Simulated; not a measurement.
# ZrS: a closer look at a trial structure

Aim: for this structure of ZrS, see whether it has a gap, which orbitals make up the states near it and how charge is shared, tighten the relaxation and test it by its phonons.

Computed with an electronic-structure code (DFT PBE, scalar-relativistic, plane waves, PAW, unless a step's input says otherwise).

3 further runs of the same task are left out: 1 that didn't finish, 2 set aside as unsound or not needed.

## (1) Starting point

Symmetry: Fm-3m, No. 225, cubic system. The conventional cell has a = 5.228 Å, b = 5.228 Å, c = 5.228 Å, α = 90.00°, β = 90.00°, γ = 90.00°. Zr (site symmetry m-3m) is surrounded by 6 S at 2.61 Å. Around S (site symmetry m-3m) lie 6 Zr at 2.61 Å.

Coordinates:

```
CELL_PARAMETERS angstrom
1.84826 1.06709 3.01850
-1.84826 1.06709 3.01850
0.00000 -2.13418 3.01850
ATOMIC_POSITIONS crystal
Zr 0.50000 0.50000 0.50000
S 0.00000 0.00000 0.00000
```

It is the end of an earlier relaxation with the same method, from a database cell with other species swapped in; it needn't be the stable form of this composition. At a tolerance of 0.05 Å it has space group Fm-3m (No. 225); it has 17.86 Å³/atom, an uncorrected energy of -1.39 eV/atom over the elements.

## (2) Electronic structure at the relaxed geometry

The input, input.yaml:

```yaml
crystal:
  lattice:
    - [1.8482556086, 1.0670908732, 3.0185013423]
    - [-1.8482556086, 1.0670908732, 3.0185013423]
    - [0.0, -2.1341817463, 3.0185013423]
  atoms:
    - { symbol: Zr, position: [0.5, 0.5, 0.5] }
    - { symbol: S, position: [0.0, 0.0, 0.0] }
basis:
  ecutwfc: 420
kpoints:
  mp_grid: { grid: [18, 18, 18] }
  band_path:
    path:
      - [[0.0, 0.0, 0.0], [0.5, 0.50003452, 3.452e-05], [0.62500863, 0.62505178, 0.25004315]]
      - [[0.75002589, 0.37507767, 0.37505178], [0.0, 0.0, 0.0], [0.50001726, 0.50005178, 0.50003452], [0.75001726, 0.50006904, 0.25005178], [0.5, 0.50003452, 3.452e-05]]
    npoints: 14
hamiltonian:
  xc: pbe
scf:
  occupations: { method: gaussian, width: 0.1 }
  n_extra_bands: 6
output:
  forces: true
  stress: true
  eigenvalues: true
  populations: true
  dos: { projected: true, de: 0.02, nscf_kmesh: { grid: [22, 22, 22] } }
  bader: true
  write_density: true
  write_potential: true
  elf: true
  volumetric_format: npy
```

The run is started by

```console
> dft run input.yaml --threads 1 --pin off --max-ram 2048MiB --backend cpu --events-out ev --progress --plain --runs-dir out
```

Output:

```text
Warning: RAYON_NUM_THREADS=1 ignored (pool sized by the plan → 1); use --threads N
scf.n_extra_bands = 6 over 9 filled bands (N_el = 18.0): the run solves 15 bands
Engine: dft, aarch64-unknown-linux-gnu
Pseudopotentials: kind: paw
Pseudopotential: Zr, paw, valence charge 12, recommended cutoff 420 eV (normal), Zr.paw
Pseudopotential: S, paw, valence charge 6, recommended cutoff 420 eV (normal), S.paw
Functional definition: PBE
  parameter kappa = 0.804
  parameter beta = 0.06672455060314922
  exchange = pbe_x(kappa = kappa, mu = beta*pi^2/3)
  correlation = pbe_c(beta = beta)
Crystal: 2 atoms, lattice volume = 35.720 Å³
Basis set: ecut = 420 eV, 725 PW (Γ), exchange–correlation on 50×50×50 points (8 copies of the dense FFT grid, shifted against one another)
Bands: 15, of which v1, the nominal top of the filled ones, is band 9 counted from 1 (8 counted from 0)
Symmetry: 12 space group operations
Space group: R-3m (ITA 166), of the structure as read, at distance tolerance 3.3e-5 Å
k-points: 580 of 5832
Non-local potential: Zr, projectors of the file, l = 0: 3, l = 1: 2, l = 2: 2, l = 3: 2
Non-local potential: S, projectors of the file, l = 0: 2, l = 1: 2, l = 2: 2
PAW form: soft (Blöchl's): semilocal exchange-correlation on the pseudo side does not see the compensation charge
PAW one-centre angular grid: Zr, 590 points (default); XC on 64 Gauss nodes
PAW one-centre angular grid: S, 110 points (default); XC on 64 Gauss nodes
Initial density: superposition of atomic densities (neutral atoms: chi_scale 0, normalization atom), corrected by the library's trained network
Initial wavefunctions: pseudopotential atomic-orbital guess
Functional: x = pbe(κ = 0.804, μ = 0.2195149727645171), c = pbe(β = 0.06672455060314922)
SCF iter   1: F=—  HF=-5088.689917 eV  |F-HF|=—  |Δ(HF+E_count)|=         —  Δρ=1.83e-3  dr2=9.27e-4  ethr=1.77e-3  ⟨swp⟩=5.3  Hψ=48157  notcnv=0
preconditioner: auto → Kerker (q_TF=auto, 2.434 Å⁻¹)  [metal: Δε(μ)=0.005 eV  Ē_g=10.145 eV  σ=0.100 eV  W_gap=0.03  n_scr=14 (ndim 8)  ℏωp=19.6 eV  f_vac=0.000  D(μ)=1.48/eV (n_scr^D=14)]
SCF iter   2: F=—  HF=-5088.687568 eV  |F-HF|=—  |Δ(HF+E_count)|=   2.35e-3  Δρ=1.06e-3  dr2=3.42e-4  ethr=5.15e-6  ⟨swp⟩=2.1  Hψ=16789  notcnv=0
SCF iter   3: F=—  HF=-5088.687640 eV  |F-HF|=—  |Δ(HF+E_count)|=   7.27e-5  Δρ=3.05e-4  dr2=2.58e-5  ethr=1.90e-6  ⟨swp⟩=2.8  Hψ=13140  notcnv=0
SCF iter   4: F=—  HF=-5088.687620 eV  |F-HF|=—  |Δ(HF+E_count)|=   1.99e-5  Δρ=7.99e-5  dr2=1.52e-6  ethr=1.43e-7  ⟨swp⟩=2.5  Hψ=10609  notcnv=0
iter 5 did not close the SCF: its close was put off for the readings that it lacked (scf_convergence_deferred on its scf_iter line)
SCF iter   5: F=-5088.687621 eV  HF=-5088.687621 eV  |F-HF|=1.97e-8  |Δ(HF+E_count)|=   4.53e-7  Δρ=1.40e-5  dr2=5.88e-8  ethr=8.42e-9  ⟨swp⟩=2.0  Hψ=13202  notcnv=0
SCF iter   6: F=-5088.687621 eV  HF=-5088.687621 eV  |F-HF|=1.15e-9  |Δ(HF+E_count)|=   2.61e-8  Δρ=3.10e-6  dr2=2.24e-9  ethr=3.27e-10  ⟨swp⟩=8.1  Hψ=53402  notcnv=0
SCF 1 converged in 6 iterations: F = -5088.687621 eV  dr2 = 2.24e-9
NSCF: frozen V_eff on 86 k-points
NSCF: frozen V_eff on 1024 k-points
SCF converged after 6 iterations
Free energy (F): -5088.687621 eV
Harris-Foulkes:  -5088.687621 eV  (|F-HF|=1.15e-9)
Internal energy: -5088.680228 eV  (E = F + TS)
E sigma→0 (E₀):  -5088.683924 eV
Entropy (-TS):   -0.007393 eV (-3.696 meV/atom)
Fermi energy:    14.830961 eV
--- Per-component energies (eV) ---
  E_band       = -69.004431
  E_kinetic    = 445.036385
  E_local      = -691.627915  (includes V_loc(G=0)·N_el)
  E_nonlocal   = 107.732073
  E_hartree    = 218.426396
  E_xc         = -261.138599
  E_vxc        = -281.718794  (∫ρ·V_xc dr)
  E_paw        = -3554.418652  (= ΣΔE_a)
  E_vpaw       = -85.278199  (= ΣTr[D̂ρ^β])
  E_aug_tail   = 0.000027  (compensation charges beyond the density's cutoff)
  E_ewald      = -1352.689943
  E_smearing   = -0.007393  (= −TS)
  E_closure    = 0.000000  (closes the sum)
  Σ components = -5088.687621   (vs F -5088.687621, Δ=0.00e0)
--- Forces (eV/Å), atoms counted from 1 ---
  atom   1  Zr     0.00000000     0.00000000    -0.00000000
  atom   2  S      0.00000000    -0.00000000     0.00000000
  max |Σ_I F_I| component: 1.77e-29 eV/Å
--- Stress (GPa, compression-positive) ---
        0.001067       0.000000      -0.000000
        0.000000       0.001067      -0.000000
       -0.000000      -0.000000      -0.004470
  P = ⅓ Tr σ = -0.0008 GPa (-0.008 kbar)
--- Band table (eV; the first three rows and the last of 580) ---
  k-point 0: bands = ["-35.1619", "-13.1297", "-13.1295", "-13.1295", "-1.1034", "11.2636", "11.2642", "11.2642", "13.4436", "13.4447", "13.4447", "14.1264", "14.1264", "16.7819", "22.0213"]
  k-point 1: bands = ["-35.1610", "-13.1410", "-13.1306", "-13.1305", "-1.0631", "11.0099", "11.0946", "11.0951", "13.5196", "13.5205", "13.5484", "14.3423", "14.3423", "16.9666", "22.1563"]
  k-point 2: bands = ["-35.1587", "-13.1737", "-13.1334", "-13.1333", "-0.9455", "10.4110", "10.7082", "10.7088", "13.7069", "13.7077", "13.7502", "14.9062", "14.9062", "17.4673", "22.5167"]
  k-point 579: bands = ["-35.1344", "-13.4908", "-13.1611", "-13.1611", "0.4797", "6.7395", "8.7947", "8.7947", "16.3042", "16.3042", "16.6284", "16.7397", "20.5052", "20.5052", "20.6207"]
--- Löwdin populations: 2 sites ---
  site symbol       q [e]
     0     Zr     11.7163
     1      S      6.1386
  spilling = 0.008058 (of n_electrons = 18.000000)
--- Bader charges: 2 sites ---
  site symbol  charge [e]  shift [e]
     0     Zr      1.5902     0.0012
     1      S     -1.5902     0.0012
  estimated error of the sums over rays = 5.7e-4 e
```

It took 42 s on 1 thread of Arm Neoverse V2, shared host; peak memory 0.61 GiB.

Per atom:

```
atom  Löwdin electrons  Bader charge (e)  Bader volume (Å³)
 Zr1             11.72             +1.59               14.3
  S2              6.14             -1.59               21.5
```

bands.tsv at the labelled points (eV, zero at the Fermi level; the bands nearest the Fermi level):

| point | band 6 | band 7 | band 8 | band 9 | band 10 | band 11 | band 12 | band 13 |
| --- | --- | --- | --- | --- | --- | --- | --- | --- |
| Γ | -3.57 | -3.57 | -3.57 | -1.39 | -1.39 | -1.39 | -0.70 | -0.70 |
| X | -6.30 | -4.51 | -4.51 | -3.49 | 0.49 | 2.38 | 2.38 | 2.84 |
| U | -6.37 | -6.18 | -5.35 | -1.50 | 1.78 | 1.99 | 2.46 | 2.54 |
| K | -6.37 | -6.18 | -5.35 | -1.50 | 1.78 | 1.99 | 2.46 | 2.54 |
| Γ | -3.57 | -3.57 | -3.57 | -1.39 | -1.39 | -1.39 | -0.70 | -0.70 |
| L | -8.09 | -6.04 | -6.04 | 1.47 | 1.47 | 1.80 | 1.91 | 5.67 |
| W | -6.18 | -5.97 | -5.97 | 0.01 | 0.01 | 1.80 | 2.38 | 2.39 |
| X | -6.30 | -4.51 | -4.51 | -3.49 | 0.49 | 2.38 | 2.38 | 2.84 |

States per cell in windows of 1 eV, from dos.tsv and pdos.tsv (zero at the Fermi level):

```
from  to  total  Zr 5s  Zr 4d  S 3p
  -8  -7   0.82   0.10   0.18  0.51
  -7  -6   1.34   0.09   0.24  0.95
  -6  -5   3.03   0.01   0.83  2.12
  -5  -4   0.77   0.00   0.14  0.61
  -4  -3   0.07   0.00   0.03  0.04
  -3  -2   0.27   0.00   0.22  0.04
  -2  -1   0.63   0.01   0.51  0.07
  -1   0   1.07   0.02   0.88  0.10
   0   1   1.67   0.03   1.38  0.12
   1   2   2.72   0.11   2.22  0.22
   2   3   2.03   0.14   1.44  0.20
   3   4   1.45   0.15   0.61  0.21
   4   5   0.77   0.17   0.18  0.12
```

The solved bands begin to run out at 5.8 eV, so nothing above is shown.

A further 10 or so states lie below the table's range.

Axes a, b and c in the maps are those of this run's conventional cell (a, b, c = 5.228, 5.228, 5.228 Å).

Density in a lattice plane of the grid's cell (edges 5.23 and 5.23 Å, at 0.000 of the third edge), which holds Zr and S.

Ten even steps from ' ' (-0.03 e/Å³) to '@' (3.93 e/Å³):
```
..::::::....  ..::++@@@@@@@@@@++::..  ....::::..
::::::::..      ..--**%%%%%%**--..      ..::::::
::::......        ..::--==--::..        ......::
......                ......                ....
                                                
....                ..........                ..
==--::..        ......::::::......        ..::--
%%%%**--..      ..::::::::::::::..      ..--**%%
@@@@@@++::..  ....::::::....::::....  ..::++@@@@
**%%@@**::..  ..::::::..  ..::::::..  ..::**@@%%
@@@@@@++::..  ....::::....::::::....  ..::++@@@@
%%%%**--..      ..::::::::::::::..      ..--**%%
==--::..        ......::::::......        ..::--
....                ..........                ..
                                                
......                ......                ....
::::......        ..::--==--::..        ......::
::::::::..      ..--**%%%%%%**--..      ..::::::
....::::....  ..::++@@@@@@@@@@++::..  ....::::::
  ..::::::..  ..::**@@%%**%%@@**::..  ..::::::..
```
Columns run along the first of these edges and rows up along the second, over one cell in 24 and 20 even steps from the bottom left corner. Atoms in the plane (fractional): Zr at (1.00, 0.50), Zr at (0.50, 0.00), S at (0.00, 0.00), S at (0.50, 0.50).

ELF in the same plane.

Ten even steps from ' ' (0.02) to '@' (0.83):
```
..--##@@@@##--::++%%@@**--**@@%%++::--##@@@@##--
##%%@@@@@@**--..--##@@@@%%@@@@##--..--**@@@@@@%%
@@@@@@@@%%++::....--**######**--....::++%%@@@@@@
%%%%##**++--::........::::::........::--++**##%%
------::::::::::::::----------::::::::::::::----
::::........::--++**##%%%%%%##**++--::........::
####**--....::++%%@@@@@@@@@@@@@@%%++::....--**##
%%@@@@##--..--**@@@@@@%%##%%@@@@@@**--..--##@@@@
--**@@%%++::--##@@@@##--..--##@@@@##--::++%%@@**
  ::%%@@**::--##@@@@++      ++@@@@##--::**@@%%::
--**@@%%++::--##@@@@##--..--##@@@@##--::++%%@@**
%%@@@@##--..--**@@@@@@%%##%%@@@@@@**--..--##@@@@
####**--....::++%%@@@@@@@@@@@@@@%%++::....--**##
::::........::--++**##%%%%%%##**++--::........::
------::::::::::::::----------::::::::::::::----
%%%%##**++--::........::::::........::--++**##%%
@@@@@@@@%%++::....--**######**--....::++%%@@@@@@
##%%@@@@@@**--..--##@@@@%%@@@@##--..--**@@@@@@%%
..--##@@@@##--::++%%@@**--**@@%%++::--##@@@@##--
    ++@@@@##--::**@@%%::  ::%%@@**::--##@@@@++  
```
Columns run along the first of these edges and rows up along the second, over one cell in 24 and 20 even steps from the bottom left corner. Atoms in the plane (fractional): Zr at (1.00, 0.50), Zr at (0.50, 0.00), S at (0.00, 0.00), S at (0.50, 0.50).

Both are smooth fields of the valence electrons: close to the nuclei they are not physical.

Maxima of ELF outside the ion cores: 0.84 in the shell around S, 0.8 Å from S.

## (3) Changing settings: ecutrho_ratio 9, occupations.method methfessel_paxton, occupations.width 0.05

The input, input.yaml:

```yaml
crystal:
  lattice:
    - [1.8482556086, 1.0670908732, 3.0185013423]
    - [-1.8482556086, 1.0670908732, 3.0185013423]
    - [0.0, -2.1341817463, 3.0185013423]
  atoms:
    - { symbol: Zr, position: [0.5, 0.5, 0.5] }
    - { symbol: S, position: [0.0, 0.0, 0.0] }
basis:
  ecutwfc: 420
  ecutrho_ratio: 9
kpoints:
  mp_grid: { grid: [18, 18, 18] }
hamiltonian:
  xc: pbe
scf:
  occupations: { method: methfessel_paxton, width: 0.05 }
output:
  forces: true
  eigenvalues: true
  stress: true
```

The run is started by

```console
> dft run input.yaml --threads 1 --pin off --max-ram 2048MiB --backend cpu --events-out ev --progress --plain --runs-dir out
```

Output (excerpt; [...] marks lines left out):

```text
Warning: RAYON_NUM_THREADS=1 ignored (pool sized by the plan → 1); use --threads N
[...]
[... 4 set-up lines as earlier in the session ...]
[...]
Crystal: 2 atoms, lattice volume = 35.720 Å³
Basis set: ecut = 420 eV, 725 PW (Γ), exchange–correlation on 80×80×80 points (8 copies of the dense FFT grid, shifted against one another)
Bands: 13, of which v1, the nominal top of the filled ones, is band 9 counted from 1 (8 counted from 0)
[... 2 set-up lines as earlier in the session ...]
k-points: 580 of 5832
[...]
SCF iter   1: F=—  HF=-5088.685814 eV  |F-HF|=—  |Δ(HF+E_count)|=         —  Δρ=1.66e-3  dr2=7.05e-4  ethr=1.77e-3  ⟨swp⟩=5.5  Hψ=95262  notcnv=0
[...]
Free energy (F): -5088.683660 eV
[...]
E sigma→0 (E₀):  -5088.683638 eV
Entropy (-TS):   -0.000090 eV (-0.045 meV/atom)
Fermi energy:    14.835839 eV
Step filling:    the computed levels leave a gap of 0.0005 eV = 0.0 smearing widths at the electron count; against every level under it full and every level over it empty, smearing changes F+E_penalty+E_count by -0.037 meV and its σ→0 estimate by -0.015 meV
[...]
--- Forces (eV/Å), atoms counted from 1 ---
  atom   1  Zr     0.00000000     0.00000000    -0.00000000
  atom   2  S      0.00000000     0.00000000     0.00000000
[...]
--- Stress (GPa, compression-positive) ---
       -0.027726       0.000000      -0.000000
        0.000000      -0.027726      -0.000000
       -0.000000      -0.000000      -0.032585
  P = ⅓ Tr σ = -0.0293 GPa (-0.293 kbar)
--- Band table (eV; the first three rows and the last of 580) ---
  k-point 0: bands = ["-35.1596", "-13.1276", "-13.1275", "-13.1275", "-1.1032", "11.2639", "11.2644", "11.2644", "13.4445", "13.4456", "13.4456", "14.1274", "14.1274", "16.7821", "22.0210", "27.0132", "27.0134"]
[...]
```

It took 17 s on 1 thread of Arm Neoverse V2, shared host; peak memory 0.61 GiB.

```
    run     ending        energy change  pressure (GPa)  gap (eV)  force (eV/Å)  cycles  time
 step 2  converged                    0             0.0      0.00          0.00       6  42 s
variant  converged  +0.1 meV/atom (σ→0)             0.0      0.00          0.00       5  17 s
```

Changing the numerical grids and smearing leaves the energy as it was (+0.1 meV/atom).

(Part 1 of 2 ends here.)
